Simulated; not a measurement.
# CH₅Cl₂InO: single points with varied inputs, part 2 of 2

Gaussian basis; the settings change from run to run. The steps go on from the part before.

**9. wPBEh/STO-3G**

This run has atoms shaken by 0.03 Å.

File in.yaml:

```yaml
crystal:
  periodic: [false, false, false]
  atoms:
    - {symbol: C, position_ang: [-1.753484, -0.385720, 0.505648]}
    - {symbol: In, position_ang: [-0.123033, 0.502499, -0.449301]}
    - {symbol: O, position_ang: [1.900406, -0.490474, 0.348914]}
    - {symbol: Cl, position_ang: [0.645096, -0.078909, -2.607605]}
    - {symbol: Cl, position_ang: [0.787056, 2.566444, 0.137536]}
    - {symbol: H, position_ang: [-2.508691, 0.383809, 0.624737]}
    - {symbol: H, position_ang: [-1.464663, -0.789515, 1.501473]}
    - {symbol: H, position_ang: [-2.169295, -1.195371, -0.087913]}
    - {symbol: H, position_ang: [2.373170, -0.777325, -0.534449]}
    - {symbol: H, position_ang: [2.397767, 0.311483, 0.646494]}
basis:
  gaussian: {orbitals: STO-3G}
hamiltonian: {xc: {name: wPBEh}}
output: {forces: true}
```

Command:

```
$ dft run in.yaml --threads 4 --pin off --events-out ev --progress --plain --max-ram 10444MiB
```

Standard output, shortened:

```text
Functional definition: wPBEh
  name "wPBEh"
  cite "Heyd, Scuseria & Ernzerhof, J. Chem. Phys. 118, 8207 (2003) doi:10.1063/1.1564060"
  cite "Krukau, Vydrov, Izmaylov & Scuseria, J. Chem. Phys. 125, 224106 (2006) doi:10.1063/1.2404663"
  cite "Heyd & Scuseria, J. Chem. Phys. 120, 7274 (2004) doi:10.1063/1.1668634"
  cite "Ernzerhof & Perdew, J. Chem. Phys. 109, 3313 (1998) doi:10.1063/1.476928"
  cite "Perdew, Burke & Ernzerhof, Phys. Rev. Lett. 77, 3865 (1996) doi:10.1103/PhysRevLett.77.3865"
  parent pbe
[...]
775 factors; integrals over basis functions are off by at most 7.6e-5 eV
89 factors; integrals over basis functions are off by at most 1.9e-7 eV
[...]
mean field -182576.53464104 eV, -6709.5638932382 hartree, gradient 1.5e-5 eV, S^2 0.000000; 0 other end points of the search recorded, 0 dependent functions left out
[...]
Atom 0 at    -1.753484    -0.385720     0.505648 Å, force     1.930544     0.502141    -0.222083 eV/Å
Atom 1 at    -0.123033     0.502499    -0.449301 Å, force     0.771978    -0.903082     0.343293 eV/Å
Atom 2 at     1.900406    -0.490474     0.348914 Å, force    -1.884761    -1.095708    -1.849119 eV/Å
Atom 3 at     0.645096    -0.078909    -2.607605 Å, force    -0.222740     0.233585     0.948516 eV/Å
Atom 4 at     0.787056     2.566444     0.137536 Å, force    -0.174056    -0.685154    -0.169600 eV/Å
Atom 5 at    -2.508691     0.383809     0.624737 Å, force    -0.491122    -0.004366     0.329237 eV/Å
Atom 6 at    -1.464663    -0.789515     1.501473 Å, force    -0.383450     0.333232    -0.629511 eV/Å
Atom 7 at    -2.169295    -1.195371    -0.087913 Å, force    -0.223817    -0.222903    -0.044055 eV/Å
Atom 8 at     2.373170    -0.777325    -0.534449 Å, force    -0.399064     0.715787     1.191159 eV/Å
Atom 9 at     2.397767     0.311483     0.646494 Å, force     1.076489     1.126467     0.102161 eV/Å
Dipole moment:     0.272449    -0.524585     0.527743 e Å
```

Run time: 6.5 s. Hardware: 4 threads of Intel Xeon at 2.50GHz, shared host.

Largest force 2.859 eV/Å, dipole 3.81 D.

**10. r2SCAN/def2-mTZVP**

This run has density fitting with def2-universal-jkfit, rVV10 dispersion.

File in.yaml:

```yaml
crystal:
  periodic: [false, false, false]
  atoms:
    - {symbol: C, position_ang: [-1.776920, -0.407296, 0.470924]}
    - {symbol: In, position_ang: [-0.082463, 0.475740, -0.459985]}
    - {symbol: O, position_ang: [1.903046, -0.465965, 0.343037]}
    - {symbol: Cl, position_ang: [0.679557, -0.104743, -2.617596]}
    - {symbol: Cl, position_ang: [0.814478, 2.561376, 0.189124]}
    - {symbol: H, position_ang: [-2.550257, 0.347842, 0.605573]}
    - {symbol: H, position_ang: [-1.480345, -0.796191, 1.444791]}
    - {symbol: H, position_ang: [-2.154643, -1.217297, -0.150813]}
    - {symbol: H, position_ang: [2.339869, -0.756539, -0.469442]}
    - {symbol: H, position_ang: [2.390678, 0.311972, 0.647287]}
basis:
  gaussian: {orbitals: def2-mTZVP, fitting: {mean_field: def2-universal-jkfit}}
hamiltonian: {xc: {name: r2SCAN}, dispersion: rvv10}
```

The command is unchanged.

Standard output, shortened:

```text
Functional definition: r2SCAN+rVV10
  name "r2SCAN+rVV10"
  cite "Furness, Kaplan, Ning, Perdew & Sun, J. Phys. Chem. Lett. 11, 8208 (2020) doi:10.1021/acs.jpclett.0c02405"
  cite "Furness, Kaplan, Ning, Perdew & Sun, J. Phys. Chem. Lett. 11, 9248 (2020) doi:10.1021/acs.jpclett.0c03077"
  cite "Vydrov & Van Voorhis, J. Chem. Phys. 133, 244103 (2010) doi:10.1063/1.3521275"
  cite "Sabatini, Gorni & de Gironcoli, Phys. Rev. B 87, 041108(R) (2013) doi:10.1103/PhysRevB.87.041108"
  cite "Ning et al., Phys. Rev. B 106, 075422 (2022) doi:10.1103/PhysRevB.106.075422"
  parent "r2scan"
[...]
716 factors; integrals over basis functions are off by at most 8.8e-1 eV
[...]
mean field -33385.62729979 eV, -1226.8991736763 hartree, gradient 3.2e-5 eV, S^2 0.000000; 0 other end points of the search recorded, 0 dependent functions left out
reference -33385.62731785 eV, -1226.8991743400 hartree; 37, 37 occupied and 101, 101 virtual orbitals, 716 factors
Total energy: -33385.62731785 eV, -1226.8991743400 hartree
```

Run time: 11 s. Hardware: 4 threads of Intel Xeon at 2.50GHz, shared host.

**11. The runs in one table**

```
              level  charge  multiplicity              geometry  functions  energy (eV)   time
   B3LYP/def2-TZVPP       0             1               relaxed        266   -33463.498   81 s
  wB97X/def2-mTZVPP       0             1               relaxed        158   -33390.608   21 s
LC-wPBE/def2-mTZVPP       0             1                shaken        158   -33381.912   13 s
     LC-wPBE/STO-3G       0             1                shaken         60  -182569.290  6.5 s
 B3LYP/x2c-TZVPPall       0             1               relaxed        276  -188330.972   27 s
     B97/def2-TZVPD       0             1  shaken, point charge        270   -33387.461   35 s
      revPBE/STO-3G       0             1               relaxed         60  -182580.033    9 s
       wPBEh/STO-3G       0             1                shaken         60  -182576.535  6.5 s
  r2SCAN/def2-mTZVP       0             1               relaxed        138   -33385.627   11 s
```

**12. Results**

What follows sums up all 2 parts.

```
                                         quantity                   value
                                             runs                       9
                                         quickest   LC-wPBE/STO-3G, 6.5 s
                                          slowest  B3LYP/def2-TZVPP, 81 s
spread of total energies, same state and geometry             154945.3 eV
                  dipole, same state and geometry          3.11 to 3.96 D
```

In words: B3LYP/def2-TZVPP took 12 times as long as LC-wPBE/STO-3G. The jobs differ in tasks and options as well as level. The totals spread over 154945 eV; they can't be compared across methods or bases. At the PBE0-D4/def2-TZVP geometry and in the same state, runs without warnings or point charges leave forces up to 5.25 eV/Å (revPBE/STO-3G), against 5.9 eV/Å where the atoms were moved. At that geometry and state the dipole changes by 28 % between the lowest and highest value.
